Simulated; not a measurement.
**In2Pt: stress in a strained cell**

Aim: deform In2Pt (zz strain of +1 %) and compute stress, forces and field gradients with LAPW, PAW and all-electron datasets made for the crystal.

Method: DFT PBEsol, scalar-relativistic.

## 1. The structure to begin with

Symmetry: Fm-3m, No. 225, cubic system. The conventional cell has a = 6.364 Å, b = 6.364 Å, c = 6.364 Å, α = 90.00°, β = 90.00°, γ = 90.00°. Around In (site symmetry -43m) lie 4 Pt at 2.76 Å. Pt (site symmetry m-3m) is surrounded by 8 In at 2.76 Å.

Coordinates:

```
In Pt
1.0
     0.00000    3.18200    3.18200
     3.18200    0.00000    3.18200
     3.18200    3.18200    0.00000
In Pt
2 1
Direct
  0.25000 0.25000 0.25000
  0.75000 0.75000 0.75000
  0.00000 0.00000 0.00000
```

Atoms are numbered in the order of the input: In1, In2, Pt3.

## 2. The deformed structure

Space group Fm-3m before, I4/mmm after.

## 3. LAPW, all electrons

File input.yaml:

```yaml
crystal:
  lattice:
    - [0.0, 3.182, 3.21382]
    - [3.182, 0.0, 3.21382]
    - [3.182, 3.182, 0.0]
  atoms:
    - { symbol: In, position: [0.25, 0.25, 0.25] }
    - { symbol: In, position: [0.75, 0.75, 0.75] }
    - { symbol: Pt, position: [0.0, 0.0, 0.0] }
kpoints:
  mp_grid: { grid: [11, 11, 11] }
  band_path:
    path:
      - [0.0, 0.0, 0.0]
      - [0.0, 0.5, 0.5]
      - [0.25, 0.75, 0.5]
      - [0.0, 0.5, 0.0]
      - [0.0, 0.0, 0.0]
      - [0.5, 0.5, 0.0]
      - [0.3725370062, 0.6274629938, 0.0]
      - [-0.3725370062, 0.3725370062, 0.0]
      - [0.0, 0.0, 0.0]
    npoints: 5
scf:
  occupations: { method: fermi_dirac, width: 0.08 }
hamiltonian:
  xc: pbesol
  pseudopotentials: { kind: all_electron, lapw: { basis_error: 0.001 } }
output:
  forces: true
  stress: true
  eigenvalues: true
```

Run with:

```
dft run input.yaml --threads 1 --pin off --max-ram 4096MiB --backend cpu --events-out ev --progress --plain --runs-dir out
```

Log (excerpt; [...] marks lines left out):

```text
LAPW: plane waves up to 8.408 Å⁻¹, error target 1.0e-3 eV per atom; small_component_spin mean_spin; In in spheres of 1.376 Å, 21 of its electrons in bands, Dirac shells []; Pt in spheres of 1.388 Å, 42 of its electrons in bands, Dirac shells []
[...]
Pseudopotentials: kind: all_electron
Pseudopotential: In, LAPW, valence charge 21, Koelling and Harmon's equation, gaussian nucleus
Pseudopotential: Pt, LAPW, valence charge 42, Koelling and Harmon's equation, gaussian nucleus
Functional definition: PBEsol
[...]
Crystal: 3 atoms, lattice volume = 65.081 Å³
Basis set: ecut = 269.3541640283704 eV, 645 PW (Γ), exchange–correlation at level 2
Bands: 51, of which v1, the nominal top of the filled ones, is band 42 counted from 1 (41 counted from 0)
Symmetry: 16 space group operations
Space group: I4/mmm (ITA 139), of the structure as read, at distance tolerance 4.0e-5 Å
k-points: 126 of 1331
[...]
SCF iter   1: F=—  HF=-820767.072990 eV  |F-HF|=—  |Δ(HF+E_count)|=         —  Δρ=2.03e-2  dr2=1.94e-1  ethr=2.30e-4  ⟨swp⟩=2.8  Hψ=40840  notcnv=0
[...]
the basis was enlarged: its passes take 207.8 KiB over the memory plan, 1 of 1 planned eigensolver slots
[...]
SCF iter   8: F=-820766.722960 eV  HF=-820766.722960 eV  |F-HF|=6.64e-9  |Δ(HF+E_count)|=   1.25e-7  Δρ=4.49e-6  dr2=1.20e-8  ethr=2.69e-10  ⟨swp⟩=2.5  Hψ=18467  notcnv=0
[...]
NSCF: frozen V_eff on 41 k-points
SCF converged after 8 iterations
Free energy (F): -820766.722960 eV
[...]
E sigma→0 (E₀):  -820766.710109 eV
Entropy (-TS):   -0.025701 eV (-8.567 meV/atom)
Fermi energy:    17.173017 eV
[...]
--- Forces (eV/Å), atoms counted from 1 ---
  atom   1  In     0.00000000    -0.00000000    -0.00000000
  atom   2  In    -0.00000000     0.00000000     0.00000000
  atom   3  Pt     0.00000000    -0.00000000     0.00000000
[...]
--- Stress (GPa, compression-positive) ---
       -0.364828      -0.000000       0.000000
       -0.000000      -0.364828       0.000000
        0.000000       0.000000      -0.935989
  P = ⅓ Tr σ = -0.5552 GPa (-5.552 kbar)
--- Band table (eV; the first three rows and the last of 126) ---
[...]
```

Run time: 63 s. Hardware: 1 thread of Intel Xeon 6975P-C (Granite Rapids), shared host; peak memory 1 GiB.

Read from it: pressure -0.56 GPa; no gap.

## 4. PAW with frozen cores

File input.yaml:

```yaml
crystal:
  lattice:
    - [0.0, 3.182, 3.21382]
    - [3.182, 0.0, 3.21382]
    - [3.182, 3.182, 0.0]
  atoms:
    - { symbol: In, position: [0.25, 0.25, 0.25] }
    - { symbol: In, position: [0.75, 0.75, 0.75] }
    - { symbol: Pt, position: [0.0, 0.0, 0.0] }
kpoints:
  mp_grid: { grid: [11, 11, 11] }
scf:
  occupations: { method: fermi_dirac, width: 0.08 }
hamiltonian:
  xc: pbesol
  pseudopotentials: { kind: paw }
output:
  forces: true
  stress: true
  eigenvalues: true
  efg: { contact_densities: true }
```

Run with:

```
dft run input.yaml --threads 1 --pin off --max-ram 4096MiB --backend cpu --events-out ev --progress --plain --runs-dir out
```

Log (excerpt; [...] marks lines left out):

```text
In, Pt: output.efg is read without spin–orbit coupling, which moves field gradients at and beside such atoms by some per cent and up to a factor of two; PAW files take it under magnetization.noncollinear and magnetization.spin_orbit
[...]
Pseudopotentials: kind: paw
Pseudopotential: In, paw, valence charge 13, recommended cutoff 420 eV (normal)
Pseudopotential: Pt, paw, valence charge 18, recommended cutoff 420 eV (normal)
Functional definition: PBEsol
[...]
Crystal: 3 atoms, lattice volume = 65.081 Å³
Basis set: ecut = 420 eV, 1243 PW (Γ), exchange–correlation on 64×64×64 points (8 copies of the dense FFT grid, shifted against one another)
Bands: 27, of which v1, the nominal top of the filled ones, is band 22 counted from 1 (21 counted from 0)
Symmetry: 16 space group operations
Space group: I4/mmm (ITA 139), of the structure as read, at distance tolerance 4.0e-5 Å
[...]
  atom   2  In    -0.00000000     0.00000000     0.00000000
  atom   3  Pt     0.00000000     0.00000000     0.00000000
[...]
--- Stress (GPa, compression-positive) ---
       -0.380585      -0.000000       0.000000
       -0.000000      -0.380585       0.000000
        0.000000       0.000000      -0.951685
  P = ⅓ Tr σ = -0.5710 GPa (-5.710 kbar)
--- PAW observables at the nuclei: V_zz in 10²¹ V/m², potentials from the cell's mean, atoms counted from 1 ---
  atom   1  In V_zz =    +0.049902   η = 0.0000   by run symmetry: allowed
            electrostatic potential = -7944.174612 V   contact ρ = 1131358.955660 e/Å³
  atom   2  In V_zz =    +0.049902   η = 0.0000   by run symmetry: allowed
            electrostatic potential = -7944.174612 V   contact ρ = 1131358.955660 e/Å³
  atom   3  Pt V_zz =    -0.153298   η = 0.0000   by run symmetry: allowed
            electrostatic potential = -16117.779044 V   contact ρ = 12069454.509080 e/Å³
--- Band table (eV; the first three rows and the last of 126) ---
[... band rows left out ...]
[...]
```

It took 7.3 s on 1 thread of Intel Xeon 6975P-C (Granite Rapids), shared host; peak memory 0.59 GiB.

Result: pressure -0.57 GPa; no gap; Vzz In1 0.05 (η = 0.00), Pt3 -0.15 (η = 0.00) (10²¹ V/m²).

## 5. All-electron PAW on datasets made for the crystal

Changes to input.yaml since step 4:

```diff
@@ -15,3 +15,3 @@
   xc: pbesol
-  pseudopotentials: { kind: paw }
+  pseudopotentials: { kind: all_electron, datasets: crystal }
 output:
```

Run with:

```
dft run input.yaml --threads 1 --pin off --max-ram 4096MiB --backend cpu --events-out ev --progress --plain --runs-dir out
```

Log (excerpt; [...] marks lines left out):

```text
[...]
In, Pt: output.efg is read without spin–orbit coupling, which moves field gradients at and beside such atoms by some per cent and up to a factor of two; PAW files take it under magnetization.noncollinear and magnetization.spin_orbit
[...]
Pseudopotentials: kind: all_electron
Pseudopotential: In, paw, valence charge 21, recommended cutoff 260 eV (normal), Koelling and Harmon's equation, gaussian nucleus
Pseudopotential: Pt, paw, valence charge 18, recommended cutoff 260 eV (normal), Koelling and Harmon's equation, gaussian nucleus
Functional definition: PBEsol
[...]
Crystal: 3 atoms, lattice volume = 65.081 Å³
Basis set: ecut = 260 eV, 609 PW (Γ), exchange–correlation on 48×48×48 points (8 copies of the dense FFT grid, shifted against one another)
Bands: 22, of which v1, the nominal top of the filled ones, is band 18 counted from 1 (17 counted from 0)
[...]
        0.000000       0.000000      -0.937490
  P = ⅓ Tr σ = -0.5567 GPa (-5.567 kbar)
  It holds what live shells' own plane waves past their cutoff add
--- PAW observables at the nuclei: V_zz in 10²¹ V/m², potentials from the cell's mean, atoms counted from 1 ---
  atom   1  In V_zz =    +0.046162   η = 0.0000   by run symmetry: allowed
            electrostatic potential = -7942.206051 V   contact ρ = 1131289.045868 e/Å³
  atom   2  In V_zz =    +0.046162   η = 0.0000   by run symmetry: allowed
            electrostatic potential = -7942.206051 V   contact ρ = 1131289.045868 e/Å³
  atom   3  Pt V_zz =    -0.159533   η = 0.0000   by run symmetry: allowed
            electrostatic potential = -16114.889688 V   contact ρ = 12062320.787639 e/Å³
--- Band table (eV; the first three rows and the last of 126) ---
  k-point 0: bands = ["2.5150", "2.5328", "2.7014", "2.7128", "2.7128", "3.0268", "3.0268", "3.0340", "3.2545", "3.2657", "7.2901", "12.9944", "12.9944", "13.0065", "14.3610", "14.3829", "18.1512", "21.5589", "21.5589", "21.6879"]
[...]
```

It took 24 s on 1 thread of Intel Xeon 6975P-C (Granite Rapids), shared host; peak memory 1 GiB.

This run gives: pressure -0.56 GPa; no gap; Vzz In1 0.05 (η = 0.00), Pt3 -0.16 (η = 0.00) (10²¹ V/m²).

## 6. Side by side

Stress (GPa, compression positive):

```tsv
method	xx	yy	zz	yz	xz	xy
LAPW	-0.36	-0.36	-0.94	0.00	0.00	0.00
PAW	-0.38	-0.38	-0.95	0.00	0.00	0.00
crystal datasets	-0.37	-0.37	-0.94	0.00	0.00	0.00
```

| method | pressure (GPa) | Vzz In1 (10²¹ V/m²) | Vzz Pt3 (10²¹ V/m²) | SCF cycles, by the record's count |
| --- | --- | --- | --- | --- |
| LAPW | -0.56 | – | – | 8 |
| PAW | -0.57 | 0.05 | -0.15 | 6 |
| crystal datasets | -0.56 | 0.05 | -0.16 | 11 |

## 7. Results

```
                                 quantity                                              value
                                 pressure  LAPW -0.56, PAW -0.57, crystal datasets -0.56 GPa
largest shear or deviatoric stress (LAPW)                                           0.38 GPa
```

In words: The largest part of the stress beyond the pressure is 0.38 GPa in size, in the zz component; the atoms are carried along and not relaxed. No run of the undeformed cell stands beside it, so pressure and stress hold what the given cell had before the change, as far as its symmetry allows. PAW: stress within 0.02 GPa of LAPW. Crystal datasets: stress within 0.01 GPa of LAPW. Spin-orbit coupling is left out, though the cell holds Pt; in elements this heavy it can shift bands and gaps by tenths of an eV.
